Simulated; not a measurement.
# CH10N2Si2: single points with varied inputs, part 2 of 2

Gaussian basis; the settings change from run to run. The steps go on from the part before.

### 6 MP2/x2c-TZVPPall

Set apart from the defaults: coordinates scaled by 1.12, the search for lower states set to off.

in.yaml

```yaml
crystal:
  periodic: [false, false, false]
  atoms:
    - {symbol: C, position_ang: [-1.469729, -0.123512, 1.449880]}
    - {symbol: Si, position_ang: [0.151343, -0.315748, 0.134759]}
    - {symbol: N, position_ang: [1.719127, -0.351277, 1.257046]}
    - {symbol: N, position_ang: [0.224621, -1.918773, -0.925274]}
    - {symbol: Si, position_ang: [0.074721, 1.652387, -1.623996]}
    - {symbol: H, position_ang: [-1.419320, 0.929020, 2.074930]}
    - {symbol: H, position_ang: [-1.482957, -1.047076, 2.254908]}
    - {symbol: H, position_ang: [-2.528549, -0.139612, 0.836057]}
    - {symbol: H, position_ang: [2.744380, -0.418074, 0.790472]}
    - {symbol: H, position_ang: [1.742917, 0.247467, 2.212458]}
    - {symbol: H, position_ang: [-0.312248, -1.994793, -1.912912]}
    - {symbol: H, position_ang: [0.349705, -2.927977, -0.434933]}
    - {symbol: H, position_ang: [-0.208442, 3.114165, -0.865602]}
    - {symbol: H, position_ang: [-1.130678, 1.448400, -2.766144]}
    - {symbol: H, position_ang: [1.520582, 1.788507, -2.448945]}
basis:
  gaussian: {orbitals: x2c-TZVPPall}
hamiltonian: {xc: {name: HF}}
correlation: {method: mp2}
scf: {lower_state_search: off}
output: {forces: true}
```

Started as:

```console
$ dft run in.yaml --threads 2 --pin off --events-out ev --progress --plain --max-ram 32768MiB --backend cuda --devices 0, --max-vram 18GiB
```

Log (excerpt; [...] marks lines left out):

```text
Functional definition: HF
  name "HF"
  cite "Fock, Z. Phys. 61, 126 (1930) doi:10.1007/BF01340294"
  parent pbe
[...]
1835 factors; integrals over basis functions are off by at most 8.9e-4 eV
[...]
mean field -19911.01053476 eV, -731.7161409849 hartree, gradient 2.7e-6 eV, S^2 0.000000; 0 other end points of the search recorded, 0 dependent functions left out
13 core orbitals not correlated: weight in the atoms' cores, before any rotation towards them, 1.000 or more for the frozen orbitals, at most 0.000 for the correlated occupied ones
reference -19911.01053476 eV, -731.7161409849 hartree; 16, 16 occupied and 288, 288 virtual orbitals, 1835 factors
second order -24.02247524 eV of doubles, -0.00000000 eV of singles
[...]
Total energy: -19935.03301000 eV, -732.5989506669 hartree
Relativity: scalar
[...]
Atom 6 at    -1.482957    -1.047076     2.254908 Å, force     0.072460     2.416982    -2.134271 eV/Å
Atom 7 at    -2.528549    -0.139612     0.836057 Å, force     2.834487     0.023891     1.537185 eV/Å
Atom 8 at     2.744380    -0.418074     0.790472 Å, force    -3.529532     0.454441     1.487270 eV/Å
Atom 9 at     1.742917     0.247467     2.212458 Å, force    -0.116123    -1.819533    -3.400134 eV/Å
Atom 10 at    -0.312248    -1.994793    -1.912912 Å, force     1.633584     0.300660     3.508733 eV/Å
Atom 11 at     0.349705    -2.927977    -0.434933 Å, force    -0.632141     3.468333    -1.597984 eV/Å
Atom 12 at    -0.208442     3.114165    -0.865602 Å, force     0.407130    -2.136366    -1.056768 eV/Å
Atom 13 at    -1.130678     1.448400    -2.766144 Å, force     1.724656     0.260766     1.663429 eV/Å
Atom 14 at     1.520582     1.788507    -2.448945 Å, force    -2.086491    -0.220238     1.216184 eV/Å
Dipole moment:    -0.016737    -0.139620     0.158500 e Å
Checks for a lower state left out: starts, cluster_reference, orbital_swaps, neighbouring_geometries, increment
```

It took 6 s on 1 × H100 (card shared with other runs) with 2 threads of AMD EPYC 7R13, shared host; peak host memory 1.1 GiB.

Largest force 3.882 eV/Å, dipole 1.02 D.

### 7 wB97X/def2-SVPD

Options: high accuracy.

in.yaml

```yaml
crystal:
  periodic: [false, false, false]
  atoms:
    - {symbol: C, position_ang: [-1.312258, -0.110278, 1.294536]}
    - {symbol: Si, position_ang: [0.135127, -0.281917, 0.120321]}
    - {symbol: N, position_ang: [1.534935, -0.313640, 1.122363]}
    - {symbol: N, position_ang: [0.200555, -1.713190, -0.826138]}
    - {symbol: Si, position_ang: [0.066715, 1.475346, -1.449997]}
    - {symbol: H, position_ang: [-1.267250, 0.829482, 1.852616]}
    - {symbol: H, position_ang: [-1.324069, -0.934889, 2.013311]}
    - {symbol: H, position_ang: [-2.257633, -0.124654, 0.746480]}
    - {symbol: H, position_ang: [2.450339, -0.373281, 0.705779]}
    - {symbol: H, position_ang: [1.556176, 0.220952, 1.975409]}
    - {symbol: H, position_ang: [-0.278793, -1.781065, -1.707957]}
    - {symbol: H, position_ang: [0.312236, -2.614265, -0.388333]}
    - {symbol: H, position_ang: [-0.186108, 2.780505, -0.772859]}
    - {symbol: H, position_ang: [-1.009534, 1.293214, -2.469771]}
    - {symbol: H, position_ang: [1.357662, 1.596881, -2.186558]}
basis:
  gaussian: {orbitals: def2-SVPD}
hamiltonian: {xc: {name: wB97X}}
accuracy: high
output: {forces: true}
```

Started as:

```console
$ dft run in.yaml --threads 2 --pin off --events-out ev --progress --plain --max-ram 32768MiB --backend cpu
```

Log (excerpt; [...] marks lines left out):

```text
Functional definition: wB97X
  name "wB97X"
  cite "Chai & Head-Gordon, J. Chem. Phys. 128, 084106 (2008) doi:10.1063/1.2834918"
  cite "Becke, J. Chem. Phys. 107, 8554 (1997) doi:10.1063/1.475007"
[...]
  # The coefficients of nought are those of the uniform gas.
[...]
      + exact_x_lr(omega)
[...]
      + integral(e_c_pw_opposite_spin*poly(b97_u_opposite, 1, cos1, cos2, cos3, cos4))
3808 factors; integrals over basis functions are off by at most 3.7e-9 eV
701 factors; integrals over basis functions are off by at most 2.3e-9 eV
[...]
mean field -19928.38640940 eV, -732.3546925999 hartree, gradient 1.3e-8 eV, S^2 0.000000; 0 other end points of the search recorded, 0 dependent functions left out
[...]
reference -19928.38640474 eV, -732.3546924286 hartree; 29, 29 occupied and 159, 159 virtual orbitals, 3808 factors
Total energy: -19928.38640474 eV, -732.3546924286 hartree
[...]
Atom 5 at    -1.267250     0.829482     1.852616 Å, force     0.013769     0.214745     0.136187 eV/Å
Atom 6 at    -1.324069    -0.934889     2.013311 Å, force    -0.015056    -0.174046     0.165048 eV/Å
Atom 7 at    -2.257633    -0.124654     0.746480 Å, force    -0.235910    -0.004942    -0.105538 eV/Å
Atom 8 at     2.450339    -0.373281     0.705779 Å, force     0.197065    -0.049098    -0.033876 eV/Å
Atom 9 at     1.556176     0.220952     1.975409 Å, force     0.046620     0.082660     0.195963 eV/Å
Atom 10 at    -0.278793    -1.781065    -1.707957 Å, force    -0.078571    -0.061675    -0.205836 eV/Å
Atom 11 at     0.312236    -2.614265    -0.388333 Å, force     0.046613    -0.184179     0.047257 eV/Å
Atom 12 at    -0.186108     2.780505    -0.772859 Å, force    -0.018584     0.077806     0.044134 eV/Å
Atom 13 at    -1.009534     1.293214    -2.469771 Å, force    -0.063066    -0.028519    -0.043250 eV/Å
Atom 14 at     1.357662     1.596881    -2.186558 Å, force     0.075480    -0.004886    -0.034357 eV/Å
Dipole moment:    -0.004579    -0.176400     0.172673 e Å
```

Run time: 53 s. Hardware: 2 threads of AMD EPYC 7R13, shared host; peak memory 1.7 GiB.

Largest force 0.552 eV/Å, dipole 1.19 D.

### 8 BLYP/def2-TZVP

Set apart from the defaults: D3(BJ) with three-body dispersion.

Changes to in.yaml since step 7:

```diff
@@ -19,5 +19,4 @@
 basis:
-  gaussian: {orbitals: def2-SVPD}
-hamiltonian: {xc: {name: wB97X}}
-accuracy: high
+  gaussian: {orbitals: def2-TZVP}
+hamiltonian: {xc: {name: BLYP}, dispersion: d3bjatm}
 output: {forces: true}
```

Launched as before.

Log (excerpt; [...] marks lines left out):

```text
Functional definition: BLYP
  name "BLYP"
  cite "Becke, Phys. Rev. A 38, 3098 (1988) doi:10.1103/PhysRevA.38.3098"
  cite "Lee, Yang & Parr, Phys. Rev. B 37, 785 (1988) doi:10.1103/PhysRevB.37.785"
[...]
1434 factors; their error is unknown
[...]
mean field -19937.27329803 eV, -732.6812797333 hartree, gradient 4.2e-5 eV, S^2 0.000000; 0 other end points of the search recorded, 0 dependent functions left out
[...]
reference -19937.27373388 eV, -732.6812957504 hartree; 29, 29 occupied and 198, 198 virtual orbitals, 1434 factors
Total energy: -19938.03682124 eV, -732.7093386937 hartree
Atom 0 at    -1.312258    -0.110278     1.294536 Å, force    -0.071600     0.012527     0.063540 eV/Å
Atom 1 at     0.135127    -0.281917     0.120321 Å, force    -0.165760     0.289296    -0.141046 eV/Å
Atom 2 at     1.534935    -0.313640     1.122363 Å, force     0.035551    -0.162377     0.104600 eV/Å
[...]
Atom 5 at    -1.267250     0.829482     1.852616 Å, force    -0.008208     0.150256     0.101655 eV/Å
Atom 6 at    -1.324069    -0.934889     2.013311 Å, force    -0.017729    -0.129122     0.124645 eV/Å
Atom 7 at    -2.257633    -0.124654     0.746480 Å, force    -0.153931    -0.000722    -0.075943 eV/Å
Atom 8 at     2.450339    -0.373281     0.705779 Å, force     0.347117    -0.023504    -0.135104 eV/Å
Atom 9 at     1.556176     0.220952     1.975409 Å, force     0.028547     0.187197     0.324148 eV/Å
Atom 10 at    -0.278793    -1.781065    -1.707957 Å, force    -0.165299    -0.040026    -0.329173 eV/Å
Atom 11 at     0.312236    -2.614265    -0.388333 Å, force     0.046556    -0.349286     0.146016 eV/Å
Atom 12 at    -0.186108     2.780505    -0.772859 Å, force    -0.009745     0.052679     0.025792 eV/Å
Atom 13 at    -1.009534     1.293214    -2.469771 Å, force    -0.044337     0.003433    -0.051308 eV/Å
Atom 14 at     1.357662     1.596881    -2.186558 Å, force     0.050641     0.010582    -0.032229 eV/Å
Dipole moment:     0.032434    -0.223030     0.197520 e Å
```

Wall time 4.7 s (2 threads of AMD EPYC 7R13, shared host).

Largest force 0.381 eV/Å, dipole 1.44 D.

### 9 CCSD/def2-TZVP

Set apart from the defaults: density fitting with def2-universal-jkfit, correlated electrons set to outside_noble_gas, 2 DIIS vectors.

Changes to in.yaml since step 8:

```diff
@@ -19,4 +19,4 @@
 basis:
-  gaussian: {orbitals: def2-TZVP}
-hamiltonian: {xc: {name: BLYP}, dispersion: d3bjatm}
-output: {forces: true}
+  gaussian: {orbitals: def2-TZVP, fitting: {mean_field: def2-universal-jkfit}}
+hamiltonian: {xc: {name: HF}}
+correlation: {method: ccsd, electrons: outside_noble_gas, diis_vectors: 2}
```

Started as:

```console
$ dft run in.yaml --threads 2 --pin off --events-out ev --progress --plain --max-ram 32768MiB --backend cuda --devices 0, --max-vram 18GiB
```

Log (excerpt; [...] marks lines left out):

```text
Functional definition: HF
  name "HF"
  cite "Fock, Z. Phys. 61, 126 (1930) doi:10.1007/BF01340294"
  parent pbe
[...]
665 factors; integrals over basis functions are off by at most 6.2e-1 eV
[...]
mean field -19880.91954777 eV, -730.6103176093 hartree, gradient 1.3e-6 eV, S^2 0.000000; 0 other end points of the search recorded, 0 dependent functions left out
13 core orbitals not correlated: weight in the atoms' cores, before any rotation towards them, 1.000 or more for the frozen orbitals, at most 0.000 for the correlated occupied ones
reference -19880.91954777 eV, -730.6103176093 hartree; 16, 16 occupied and 198, 198 virtual orbitals, 665 factors
second order -22.56239274 eV of doubles, -0.00000000 eV of singles
cycle   1  -23.67885648 eV  change    -1.1e0 eV  update   1.0e-1
[...]
cycle  11  -24.38334933 eV  change    1.1e-5 eV  update   1.2e-5
Total energy: -19905.30289710 eV, -731.5063891694 hartree
```

Run time: 3.6 s. Hardware: 1 × H100 (card shared with other runs) with 2 threads of AMD EPYC 7R13, shared host; peak host memory 0.78 GiB.

T1 0.011.

### 10 The runs in one table

| level | charge | multiplicity | geometry | functions | energy (eV) | time |
| --- | --- | --- | --- | --- | --- | --- |
| RPBE/def2-mTZVPP | 0 | 1 | shaken, point charge | 171 | -19939.167 | 3.1 s |
| B97/x2c-TZVPPall | 0 | 1 | relaxed | 317 | -19971.272 | 2.6 s |
| B3LYP/pcseg-2 | 0 | 1 | relaxed | 298 | -19941.510 | 5 s |
| SPW92/aug-cc-pVDZ | 0 | 1 | relaxed | 213 | -19837.920 | 1.9 s |
| MP2/x2c-TZVPPall | 0 | 1 | scaled | 317 | -19935.033 | 6 s |
| wB97X/def2-SVPD | 0 | 1 | relaxed | 188 | -19928.386 | 53 s |
| BLYP/def2-TZVP | 0 | 1 | relaxed | 227 | -19938.037 | 4.7 s |
| CCSD/def2-TZVP | 0 | 1 | relaxed | 227 | -19905.303 | 3.6 s |

### 11 Summary of results

The summary covers parts 1 to 2.

| quantity | value |
| --- | --- |
| runs | 8 |
| quickest | SPW92/aug-cc-pVDZ, 1.9 s |
| slowest | wB97X/def2-SVPD, 53 s |
| spread of total energies, same state and geometry | 133.4 eV |
| dipole, same state and geometry | 1.19 to 1.44 D |

Run time spans a factor of 28, from SPW92/aug-cc-pVDZ to wB97X/def2-SVPD. The jobs differ in tasks and options as well as level. The totals spread over 133 eV; they can't be compared across methods or bases. Some of these runs are scalar-relativistic and others not, which shifts the totals of all-electron atoms past neon by eV; core potentials, where a basis has them, take the core out of the total altogether. At the PBE0-D4/def2-TZVP geometry and in the same state, runs without warnings or point charges leave forces up to 0.55 eV/Å (wB97X/def2-SVPD), against 3.9 eV/Å where the atoms were moved. At that geometry and state the dipole changes by 21 % between the lowest and highest value.
